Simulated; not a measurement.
# GaH₄+ (singlet): one geometry, many settings at distance Ga1–H2 = 2.126 Å

What do other methods and options give for GaH₄+ (singlet) at this geometry, and how long do they take?

Method: the settings change from run to run; program: unnamed code, Gaussian basis.

35 further runs of the same task are left out: 22 for a known fault of the program, 10 that didn't finish, 3 set aside as unsound or not needed.

## Step 1: What is computed

The geometry derives from a PBE0/def2-TZVP stationary point (not a proven minimum). One bond is set to the value named and the two fragments are kept rigid. No spin-orbit coupling is included. The filled d shell of Ga may be among the frozen orbitals whatever the setting's name suggests; the logs give the count.

5 atoms, charge 1, spin multiplicity 1.

Atoms are counted from 1 here; the program's logs count them from 0.

Bond lengths: Ga1–H4 1.527 Å, H3–H5 0.765 Å.

## Step 2: MP2 on RHF/STO-3G

The input, in.yaml:

```yaml
crystal:
  periodic: [false, false, false]
  atoms:
    - {symbol: Ga, position_ang: [0.000000, -0.008145, -0.054429]}
    - {symbol: H, position_ang: [0.000000, 2.108553, -0.253089]}
    - {symbol: H, position_ang: [0.000000, 0.374377, 2.107655]}
    - {symbol: H, position_ang: [0.000000, -1.528818, -0.197150]}
    - {symbol: H, position_ang: [0.000000, -0.390667, 2.107655]}
basis:
  gaussian: {orbitals: STO-3G}
total_charge: 1
magnetization: {spin_polarized: false}
correlation: {method: mp2, electrons: valence}
```

Launch:

```console
dft run in.yaml --threads 1 --pin off --events-out ev --progress --plain --max-ram 2393MiB
```

What it wrote:

```text
Functional definition: HF
  name "HF"
  cite "Fock, Z. Phys. 61, 126 (1930) doi:10.1007/BF01340294"
  parent pbe
  exchange = exact_x
  correlation = 0
221 factors; integrals over basis functions are off by at most 1.2e-4 eV
mean field evaluation 1: about -51777.5036 eV, gradient 9.0e0 eV
mean field evaluation 2: about -51777.4924 eV, gradient 8.9e0 eV
mean field evaluation 4: about -51778.0659 eV, gradient 7.9e-1 eV
mean field evaluation 8: about -51778.0715 eV, gradient 8.5e-3 eV
mean field -51778.07149483 eV, -1902.8090309977 hartree, gradient 7.3e-6 eV, S^2 0.000000; 0 other end points of the search recorded, 0 dependent functions left out; unrestricted orbitals would lower it
mean field evaluation 16: about -51779.2942 eV, gradient 1.7e0 eV
mean field evaluation 32: about -51780.2297 eV, gradient 3.6e-2 eV
unrestricted determinant -51780.23004146 eV, -1902.8883561232 hartree, S^2 1.2723
9 core orbitals not correlated: weight in the atoms' cores, before any rotation towards them, 1.000 or more for the frozen orbitals, at most 0.000 for the correlated occupied ones
reference -51778.07149483 eV, -1902.8090309977 hartree; 8, 8 occupied and 5, 5 virtual orbitals, 221 factors
second order -1.71976627 eV of doubles, -0.00000000 eV of singles
WARN: the method's energy lies above the unrestricted determinant's, so it is not that of the lowest state
Total energy: -51779.79126111 eV, -1902.8722312425 hartree
```

It took 0.3 s on 1 thread of Arm Neoverse V1, shared host.

The report marks this result as in doubt.

## Step 3: CCSD(T) on RHF/cc-pVDZ

Changes to in.yaml since step 2:

```diff
@@ -9,5 +9,6 @@
 basis:
-  gaussian: {orbitals: STO-3G}
+  gaussian: {orbitals: cc-pVDZ}
 total_charge: 1
 magnetization: {spin_polarized: false}
-correlation: {method: mp2, electrons: valence}
+correlation: {method: ccsd_t, electrons: valence, diis_vectors: 1}
+scf: {lower_state_search: full}
```

Same command.

What it wrote, cut to the lines that bear on the results:

```text
Functional definition: HF
  name "HF"
  cite "Fock, Z. Phys. 61, 126 (1930) doi:10.1007/BF01340294"
  parent pbe
[...]
492 factors; integrals over basis functions are off by at most 1.5e-3 eV
[...]
mean field -52386.29301219 eV, -1925.1607594934 hartree, gradient 1.4e-6 eV, S^2 0.000000; 0 other end points of the search recorded, 0 dependent functions left out; unrestricted orbitals would lower it
9 core orbitals not correlated: weight in the atoms' cores, before any rotation towards them, 1.000 or more for the frozen orbitals, at most 0.000 for the correlated occupied ones
reference -52386.29301219 eV, -1925.1607594934 hartree; 8, 8 occupied and 30, 30 virtual orbitals, 492 factors
second order -2.72019524 eV of doubles, -0.00000000 eV of singles
cycle   1  -3.23779649 eV  change   -5.2e-1 eV  update   7.1e-2
[...]
cycle  13  -3.56590783 eV  change   -2.9e-6 eV  update   6.5e-6
perturbative correction -0.07861539 eV, -0.0028890624 hartree
Total energy: -52389.93753541 eV, -1925.2946932513 hartree
```

It took 0.81 s on 1 thread of Arm Neoverse V1, shared host.

From the report: correlation -3.6445 eV; T1 0.011; largest double amplitude 0.19.

## Step 4: MP2 on RHF/6-31G*

Changes to in.yaml since step 3:

```diff
@@ -9,6 +9,6 @@
 basis:
-  gaussian: {orbitals: cc-pVDZ}
+  gaussian: {orbitals: "6-31G*"}
 total_charge: 1
 magnetization: {spin_polarized: false}
-correlation: {method: ccsd_t, electrons: valence, diis_vectors: 1}
-scf: {lower_state_search: full}
+correlation: {method: mp2, electrons: all}
+output: {forces: true}
```

Launched as before.

What it wrote, cut to the lines that bear on the results:

```text
Functional definition: HF
  name "HF"
  cite "Fock, Z. Phys. 61, 126 (1930) doi:10.1007/BF01340294"
  parent pbe
[...]
439 factors; integrals over basis functions are off by at most 1.1e-3 eV
[...]
mean field -52379.28257216 eV, -1924.9031305739 hartree, gradient 1.8e-6 eV, S^2 0.000000; 0 other end points of the search recorded, 0 dependent functions left out; unrestricted orbitals would lower it
reference -52379.28257216 eV, -1924.9031305739 hartree; 17, 17 occupied and 26, 26 virtual orbitals, 439 factors
second order -8.27834308 eV of doubles, -0.00000000 eV of singles
[...]
Total energy: -52387.56091523 eV, -1925.2073540707 hartree
Atom 0 at     0.000000    -0.008145    -0.054429 Å, force     0.000000     3.618151    -0.425754 eV/Å
Atom 1 at     0.000000     2.108553    -0.253089 Å, force    -0.000000    -3.302381     0.286895 eV/Å
Atom 2 at     0.000000     0.374377     2.107655 Å, force    -0.000000    -0.483421     0.079901 eV/Å
Atom 3 at     0.000000    -1.528818    -0.197150 Å, force     0.000000    -0.307800    -0.059279 eV/Å
Atom 4 at     0.000000    -0.390667     2.107655 Å, force    -0.000000     0.475452     0.118237 eV/Å
Dipole moment:    -0.000000     0.027206     0.198180 e Å
```

Run time: 0.75 s. Hardware: 1 thread of Arm Neoverse V1, shared host.

## Step 5: CCSD(T)/cc-pVDZ

Changes to in.yaml since step 4:

```diff
@@ -9,6 +9,6 @@
 basis:
-  gaussian: {orbitals: "6-31G*"}
+  gaussian: {orbitals: cc-pVDZ}
 total_charge: 1
-magnetization: {spin_polarized: false}
-correlation: {method: mp2, electrons: all}
-output: {forces: true}
+magnetization: {spin_polarized: true, initial_magnetization: 0}
+hamiltonian: {xc: {name: PBE0}}
+correlation: {method: ccsd_t, electrons: all, diis_vectors: 1}
```

Same command.

What it wrote, cut to the lines that bear on the results:

```text
Functional definition: PBE0
  name "PBE0"
  cite "Adamo & Barone, J. Chem. Phys. 110, 6158 (1999) doi:10.1063/1.478522"
  cite "Perdew, Burke & Ernzerhof, Phys. Rev. Lett. 77, 3865 (1996) doi:10.1103/PhysRevLett.77.3865"
  parent pbe
[...]
492 factors; integrals over basis functions are off by at most 1.5e-3 eV
[...]
mean field -52424.45256118 eV, -1926.5630970531 hartree, gradient 1.1e-6 eV, S^2 0.000000; 2 other end points of the search recorded, 0 dependent functions left out
reference -52385.92910828 eV, -1925.1473862711 hartree; 17, 17 occupied and 30, 30 virtual orbitals, 492 factors
second order -3.21525250 eV of doubles, -0.29050155 eV of singles
cycle   1  -3.80576956 eV  change   -3.1e-1 eV  update   7.3e-2
[...]
cycle  13  -4.11865657 eV  change    2.3e-5 eV  update   1.5e-5
perturbative correction -0.10899828 eV, -0.0040056130 hartree
Total energy: -52390.15676313 eV, -1925.3027497214 hartree
```

Wall time 6.5 s (1 thread of Arm Neoverse V1, shared host).

From the report: ⟨S²⟩ of the determinant 0.000 (pure singlet: 0.00); correlation -4.2277 eV; T1 0.011; largest double amplitude 0.19. The orbitals are Kohn-Sham ones, so correlation energy and T1 don't compare with those on Hartree-Fock orbitals.

## Step 6: CCSD on RHF/pcseg-2

Changes to in.yaml since step 5:

```diff
@@ -9,6 +9,5 @@
 basis:
-  gaussian: {orbitals: cc-pVDZ}
+  gaussian: {orbitals: pcseg-2, fitting: {mean_field: def2-universal-jkfit}}
 total_charge: 1
-magnetization: {spin_polarized: true, initial_magnetization: 0}
-hamiltonian: {xc: {name: PBE0}}
-correlation: {method: ccsd_t, electrons: all, diis_vectors: 1}
+magnetization: {spin_polarized: false}
+correlation: {method: ccsd, electrons: outside_noble_gas}
```

Launched as before.

What it wrote, cut to the lines that bear on the results:

```text
Functional definition: HF
  name "HF"
  cite "Fock, Z. Phys. 61, 126 (1930) doi:10.1007/BF01340294"
  parent pbe
[...]
338 factors; integrals over basis functions are off by at most 1.5e0 eV
[...]
mean field -52387.59404726 eV, -1925.2085716502 hartree, gradient 5.2e-7 eV, S^2 0.000000; 0 other end points of the search recorded, 0 dependent functions left out; unrestricted orbitals would lower it
14 core orbitals not correlated: weight in the atoms' cores, before any rotation towards them, 0.999 or more for the frozen orbitals, at most 0.001 for the correlated occupied ones
reference -52387.59404726 eV, -1925.2085716502 hartree; 3, 3 occupied and 82, 82 virtual orbitals, 338 factors
second order -2.62050809 eV of doubles, -0.00000000 eV of singles
cycle   1  -3.12446428 eV  change   -5.0e-1 eV  update   6.6e-2
[...]
cycle  10  -3.41351499 eV  change    2.0e-6 eV  update   2.9e-6
Total energy: -52391.00756225 eV, -1925.3340160123 hartree
```

It took 1.2 s on 1 thread of Arm Neoverse V1, shared host.

From the report: correlation -3.4135 eV; T1 0.014; largest double amplitude 0.17.

## Step 7: The runs in one table

 † marks a result that the program doubts.

```
                             level         correlated  functions  energy (eV)    time
               MP2 on RHF/STO-3G †            valence         22  -51779.7913   0.3 s
            CCSD(T) on RHF/cc-pVDZ            valence         47  -52389.9375  0.81 s
                 MP2 on RHF/6-31G*                all         43  -52387.5609  0.75 s
CCSD(T)/cc-pVDZ (on PBE0 orbitals)                all         47  -52390.1568   6.5 s
               CCSD on RHF/pcseg-2  outside noble gas         99  -52391.0076   1.2 s
```

## Step 8: Results

```
quantity                                      value
    runs                                          5
quickest                 MP2 on RHF/STO-3G †, 0.3 s
 slowest  CCSD(T)/cc-pVDZ (on PBE0 orbitals), 6.5 s
```

**Reading.** Total energies in different bases, with other cores or another treatment of relativity can't be set against each other. CCSD(T)/cc-pVDZ (on PBE0 orbitals) took 22 times as long as MP2 on RHF/STO-3G †; the jobs differ in more than the method.
